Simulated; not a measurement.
# GeNH₂ (doublet): correlated methods under varied settings, part 2 of 2

Gaussian basis; the settings change from run to run. The steps go on from the part before.

## (6) NEVPT2(5,4)/def2-SVP

Input file in.yaml:

```yaml
crystal:
  periodic: [false, false, false]
  atoms:
    - {symbol: Ge, position_ang: [0.000000, 0.000000, 0.431903]}
    - {symbol: N, position_ang: [0.000000, 0.000000, -1.883353]}
    - {symbol: H, position_ang: [0.000000, 0.830871, -2.477269]}
    - {symbol: H, position_ang: [0.000000, -0.830871, -2.477269]}
basis:
  gaussian: {orbitals: def2-SVP}
magnetization: {spin_polarized: false, initial_magnetization: 1}
correlation: {method: sc_nevpt2, electrons: outside_noble_gas, active_space: {window: {electrons: 5, orbitals: 4}}}
output: {forces: true}
```

Started as:

```sh
> dft run in.yaml --threads 1 --pin off --events-out ev --progress --plain --max-ram 2393MiB
```

The program printed:

```text
Functional definition: HF
  name "HF"
  cite "Fock, Z. Phys. 61, 126 (1930) doi:10.1007/BF01340294"
  parent pbe
  exchange = exact_x
  correlation = 0
563 factors; integrals over basis functions are off by at most 4.9e-4 eV
mean field evaluation 1: about -57973.1237 eV, gradient 3.5e1 eV
mean field evaluation 2: about -57973.1241 eV, gradient 3.5e1 eV
mean field evaluation 4: about -57976.3767 eV, gradient 2.7e0 eV
mean field evaluation 8: about -57976.4140 eV, gradient 1.8e-1 eV
mean field evaluation 16: about -57974.6566 eV, gradient 1.2e-3 eV
mean field evaluation 32: about -57975.8609 eV, gradient 2.6e0 eV
mean field evaluation 64: about -57974.6562 eV, gradient 2.5e-1 eV
mean field evaluation 96: about -57975.4730 eV, gradient 3.0e0 eV
mean field -57976.41471001 eV, -2130.5939427675 hartree, gradient 3.4e-6 eV, S^2 0.750000; 11 other end points of the search recorded, 0 dependent functions left out
reference -57976.41471001 eV, -2130.5939427675 hartree; 21, 20 occupied and 35, 36 virtual orbitals, 563 factors
state -57977.02128930 eV, -2130.6162341454 hartree
state -57977.02128930 eV, -2130.6162341454 hartree; corrected -57983.00583204 eV, -2130.8361620346 hartree
state -57976.92523495 eV, -2130.6127042129 hartree
state -57976.92523495 eV, -2130.6127042129 hartree; corrected -57983.10335429 eV, -2130.8397459111 hartree
state -57976.92523495 eV, -2130.6127042129 hartree; corrected -57983.10335429 eV, -2130.8397459111 hartree
the orbitals are reached from a further start. From the first start the search ends at -57977.02126765 eV, -2130.6162333495 hartree
the calculation of the forces begins
WARN: the results are in doubt because another end's mean lies 0.096 eV lower, and its corrected mean 0.098 eV higher
Total energy: -57983.10335429 eV, -2130.8397459111 hartree
Atom 0 at     0.000000     0.000000     0.431903 Å, force     0.000000    -0.000000    -8.588762 eV/Å
Atom 1 at     0.000000     0.000000    -1.883353 Å, force    -0.000000     0.000000     7.106633 eV/Å
Atom 2 at     0.000000     0.830871    -2.477269 Å, force     0.000000     0.011964     0.741064 eV/Å
Atom 3 at     0.000000    -0.830871    -2.477269 Å, force     0.000000    -0.011964     0.741064 eV/Å
Dipole moment:     0.000000    -0.000000     1.264916 e Å
In doubt: another end's mean lies 0.096 eV lower, and its corrected mean 0.098 eV higher
```

It took 13 s on 1 thread of Intel Xeon Platinum 8259CL at 2.50GHz, shared host.

From the report: 6 determinants; active occupations 1.99, 1.83, 1.00, 0.17. Mind the lines of doubt at the end of the log.

## (7) MP2 on ROHF/cc-pVDZ

in.yaml: that of step 6 with these lines changed.

```diff
@@ -8,5 +8,4 @@
 basis:
-  gaussian: {orbitals: def2-SVP}
+  gaussian: {orbitals: cc-pVDZ}
 magnetization: {spin_polarized: false, initial_magnetization: 1}
-correlation: {method: sc_nevpt2, electrons: outside_noble_gas, active_space: {window: {electrons: 5, orbitals: 4}}}
-output: {forces: true}
+correlation: {method: mp2, electrons: outside_noble_gas}
```

Launched as before.

The program printed:

```text
Functional definition: HF
  name "HF"
  cite "Fock, Z. Phys. 61, 126 (1930) doi:10.1007/BF01340294"
  parent pbe
  exchange = exact_x
  correlation = 0
553 factors; integrals over basis functions are off by at most 1.2e-3 eV
mean field evaluation 1: about -57980.7444 eV, gradient 3.5e1 eV
mean field evaluation 2: about -57980.7450 eV, gradient 3.5e1 eV
mean field evaluation 4: about -57983.9737 eV, gradient 2.7e0 eV
mean field evaluation 8: about -57984.0132 eV, gradient 6.8e-3 eV
mean field evaluation 16: about -57982.3553 eV, gradient 1.3e-2 eV
mean field evaluation 32: about -57983.3815 eV, gradient 2.2e0 eV
mean field evaluation 64: about -57982.3553 eV, gradient 2.9e-6 eV
mean field evaluation 96: about -57983.5936 eV, gradient 2.7e-3 eV
mean field -57984.01316879 eV, -2130.8731809771 hartree, gradient 4.9e-6 eV, S^2 0.750000; 11 other end points of the search recorded, 0 dependent functions left out
mean field evaluation 128: about -57984.1005 eV, gradient 1.2e0 eV
mean field evaluation 160: about -57984.0659 eV, gradient 6.5e-1 eV
mean field evaluation 192: about -57981.7377 eV, gradient 6.7e-1 eV
unrestricted determinant -57984.42886282 eV, -2130.8884574511 hartree, S^2 1.6294
15 core orbitals not correlated: weight in the atoms' cores, before any rotation towards them, 1.000 or more for the frozen orbitals, at most 0.000 for the correlated occupied ones
reference -57984.01316879 eV, -2130.8731809771 hartree; 6, 5 occupied and 30, 31 virtual orbitals, 553 factors
second order -6.67371974 eV of doubles, -0.05700525 eV of singles
Total energy: -57990.74389378 eV, -2131.1205305584 hartree
```

Run time: 9.5 s. Hardware: 1 thread of Intel Xeon Platinum 8259CL at 2.50GHz, shared host.

## (8) MP2 on UHF/cc-pVDZ

in.yaml: that of step 7 with these lines changed.

```diff
@@ -9,3 +9,3 @@
   gaussian: {orbitals: cc-pVDZ}
-magnetization: {spin_polarized: false, initial_magnetization: 1}
-correlation: {method: mp2, electrons: outside_noble_gas}
+magnetization: {spin_polarized: true, initial_magnetization: 1}
+correlation: {method: mp2, electrons: valence}
```

The command is unchanged.

The program printed:

```text
Functional definition: HF
  name "HF"
  cite "Fock, Z. Phys. 61, 126 (1930) doi:10.1007/BF01340294"
  parent pbe
  exchange = exact_x
  correlation = 0
553 factors; integrals over basis functions are off by at most 1.2e-3 eV
mean field evaluation 1: about -57980.7870 eV, gradient 2.5e1 eV
mean field evaluation 2: about -57980.7876 eV, gradient 2.5e1 eV
mean field evaluation 4: about -57984.0522 eV, gradient 2.2e0 eV
mean field evaluation 8: about -57984.1149 eV, gradient 1.3e-1 eV
mean field evaluation 16: about -57984.1176 eV, gradient 2.7e-6 eV
mean field evaluation 32: about -57983.6518 eV, gradient 3.2e-4 eV
mean field evaluation 64: about -57984.1183 eV, gradient 2.2e-2 eV
mean field evaluation 96: about -57984.0125 eV, gradient 4.6e-1 eV
mean field evaluation 128: about -57984.0673 eV, gradient 2.9e-1 eV
mean field evaluation 160: about -57983.6914 eV, gradient 1.9e-3 eV
mean field -57984.42886282 eV, -2130.8884574512 hartree, gradient 3.4e-6 eV, S^2 1.629361; 16 other end points of the search recorded, 0 dependent functions left out
10 core orbitals not correlated: weight in the atoms' cores, before any rotation towards them, 1.000 or more for the frozen orbitals, at most 0.000 for the correlated occupied ones
reference -57984.42886282 eV, -2130.8884574512 hartree; 11, 10 occupied and 30, 31 virtual orbitals, 553 factors
second order -5.89939852 eV of doubles, -0.00000000 eV of singles
Total energy: -57990.32826135 eV, -2131.1052563482 hartree
```

Wall time 9 s (1 thread of Intel Xeon Platinum 8259CL at 2.50GHz, shared host).

From the report: ⟨S²⟩ of the determinant 1.629 (pure doublet: 0.75). The determinant is far from a pure spin state, so its energy mixes those of several spin states (harmless only where they are near-degenerate, as at dissociation).

## (9) CASSCF(7,4)/cc-pVDZ

in.yaml: that of step 8 with these lines changed.

```diff
@@ -9,3 +9,4 @@
   gaussian: {orbitals: cc-pVDZ}
-magnetization: {spin_polarized: true, initial_magnetization: 1}
-correlation: {method: mp2, electrons: valence}
+magnetization: {spin_polarized: false, initial_magnetization: 1}
+hamiltonian: {pseudopotentials: {relativity: none}}
+correlation: {active_space: {window: {electrons: 7, orbitals: 4}}}
```

The command is unchanged.

The program printed:

```text
Functional definition: HF
  name "HF"
  cite "Fock, Z. Phys. 61, 126 (1930) doi:10.1007/BF01340294"
  parent pbe
  exchange = exact_x
  correlation = 0
553 factors; integrals over basis functions are off by at most 1.2e-3 eV
mean field evaluation 1: about -57980.7444 eV, gradient 3.5e1 eV
mean field evaluation 2: about -57980.7450 eV, gradient 3.5e1 eV
mean field evaluation 4: about -57983.9737 eV, gradient 2.7e0 eV
mean field evaluation 8: about -57984.0132 eV, gradient 6.8e-3 eV
mean field evaluation 16: about -57982.3553 eV, gradient 1.3e-2 eV
mean field evaluation 32: about -57983.3815 eV, gradient 2.2e0 eV
mean field evaluation 64: about -57982.3553 eV, gradient 2.9e-6 eV
mean field evaluation 96: about -57983.5936 eV, gradient 2.7e-3 eV
mean field -57984.01316879 eV, -2130.8731809771 hartree, gradient 4.9e-6 eV, S^2 0.750000; 11 other end points of the search recorded, 0 dependent functions left out
reference -57984.01316879 eV, -2130.8731809771 hartree; 21, 20 occupied and 30, 31 virtual orbitals, 553 factors
state -57984.01316879 eV, -2130.8731809771 hartree
Total energy: -57984.01316879 eV, -2130.8731809771 hartree
```

Run time: 16 s. Hardware: 1 thread of Intel Xeon Platinum 8259CL at 2.50GHz, shared host.

From the report: 4 determinants; active occupations 2.00, 2.00, 2.00, 1.00. With so small a space the active step adds no correlation: the energy is the mean field's.

## (10) NEVPT2(5,3)/6-31G*

in.yaml: that of step 9 with these lines changed.

```diff
@@ -8,5 +8,5 @@
 basis:
-  gaussian: {orbitals: cc-pVDZ}
+  gaussian: {orbitals: "6-31G*"}
 magnetization: {spin_polarized: false, initial_magnetization: 1}
-hamiltonian: {pseudopotentials: {relativity: none}}
-correlation: {active_space: {window: {electrons: 7, orbitals: 4}}}
+correlation: {method: sc_nevpt2, electrons: outside_noble_gas, active_space: {window: {electrons: 5, orbitals: 3}, states: [{multiplicity: 2, weights: [0.5, 1, 0.5]}], root: 1}}
+accuracy: high
```

Launched as before.

The program printed:

```text
Functional definition: HF
  name "HF"
  cite "Fock, Z. Phys. 61, 126 (1930) doi:10.1007/BF01340294"
  parent pbe
  exchange = exact_x
  correlation = 0
968 factors; integrals over basis functions are off by at most 4.2e-9 eV
mean field evaluation 1: about -57973.7338 eV, gradient 3.5e1 eV
mean field evaluation 2: about -57973.7488 eV, gradient 3.5e1 eV
mean field evaluation 4: about -57976.8248 eV, gradient 2.8e0 eV
mean field evaluation 8: about -57976.8607 eV, gradient 3.4e-1 eV
mean field evaluation 16: about -57976.8626 eV, gradient 6.5e-8 eV
mean field evaluation 32: about -57976.4302 eV, gradient 4.5e-1 eV
mean field evaluation 64: about -57976.8572 eV, gradient 1.9e-1 eV
mean field evaluation 96: about -57975.2228 eV, gradient 1.9e-3 eV
mean field evaluation 128: about -57976.4320 eV, gradient 9.0e-2 eV
mean field -57976.86258395 eV, -2130.6104018313 hartree, gradient 6.5e-8 eV, S^2 0.750000; 11 other end points of the search recorded, 0 dependent functions left out
reference -57976.86258395 eV, -2130.6104018313 hartree; 21, 20 occupied and 33, 34 virtual orbitals, 968 factors
state -57975.14595433 eV, -2130.5473168563 hartree
state -57974.85768969 eV, -2130.5367233260 hartree
state -57972.53198554 eV, -2130.4512552750 hartree
state -57975.14595433 eV, -2130.5473168563 hartree; corrected -57983.76411854 eV, -2130.8640285494 hartree
state -57974.85768969 eV, -2130.5367233260 hartree; corrected -57980.49001655 eV, -2130.7437075205 hartree
state -57972.53198554 eV, -2130.4512552750 hartree; corrected -57978.27684950 eV, -2130.6623751317 hartree
Total energy: -57980.49001655 eV, -2130.7437075205 hartree
```

Run time: 10 s. Hardware: 1 thread of Intel Xeon Platinum 8259CL at 2.50GHz, shared host.

From the report: 1 determinant; active occupations (of the averaged states) 1.75, 1.75, 1.50.

## (11) The runs in one table

 † marks a result that the program doubts.

```csv
level,correlated,functions,energy (eV),time
CISD/cc-pVDZ,outside noble gas,51,-57990.7498,9.5 s
"CASSCF(7,6)/cc-pVDZ (excited root 1 of an average)",,51,-57984.6190,10 s
"NEVPT4(SD)(3,5)/STO-3G",valence,25,-57323.1481,6.5 s
CCSD(T) on ROHF/cc-pVDZ,outside noble gas,51,-57991.7362,8.5 s
"NEVPT2(5,4)/def2-SVP †",outside noble gas,56,-57983.1034,13 s
MP2 on ROHF/cc-pVDZ,outside noble gas,51,-57990.7439,9.5 s
MP2 on UHF/cc-pVDZ,valence,51,-57990.3283,9 s
"CASSCF(7,4)/cc-pVDZ",,51,-57984.0132,16 s
"NEVPT2(5,3)/6-31G* (excited root 1 of an average)",outside noble gas,54,-57980.4900,10 s
```

## (12) Outcome

What follows sums up all 2 parts.

| quantity | value |
| --- | --- |
| runs | 9 |
| quickest | NEVPT4(SD)(3,5)/STO-3G, 6.5 s |
| slowest | CASSCF(7,4)/cc-pVDZ, 16 s |

In words: Total energies in different bases, with other cores or another treatment of relativity can't be set against each other. CASSCF(7,4)/cc-pVDZ took 2 times as long as NEVPT4(SD)(3,5)/STO-3G; the jobs differ in more than the method.
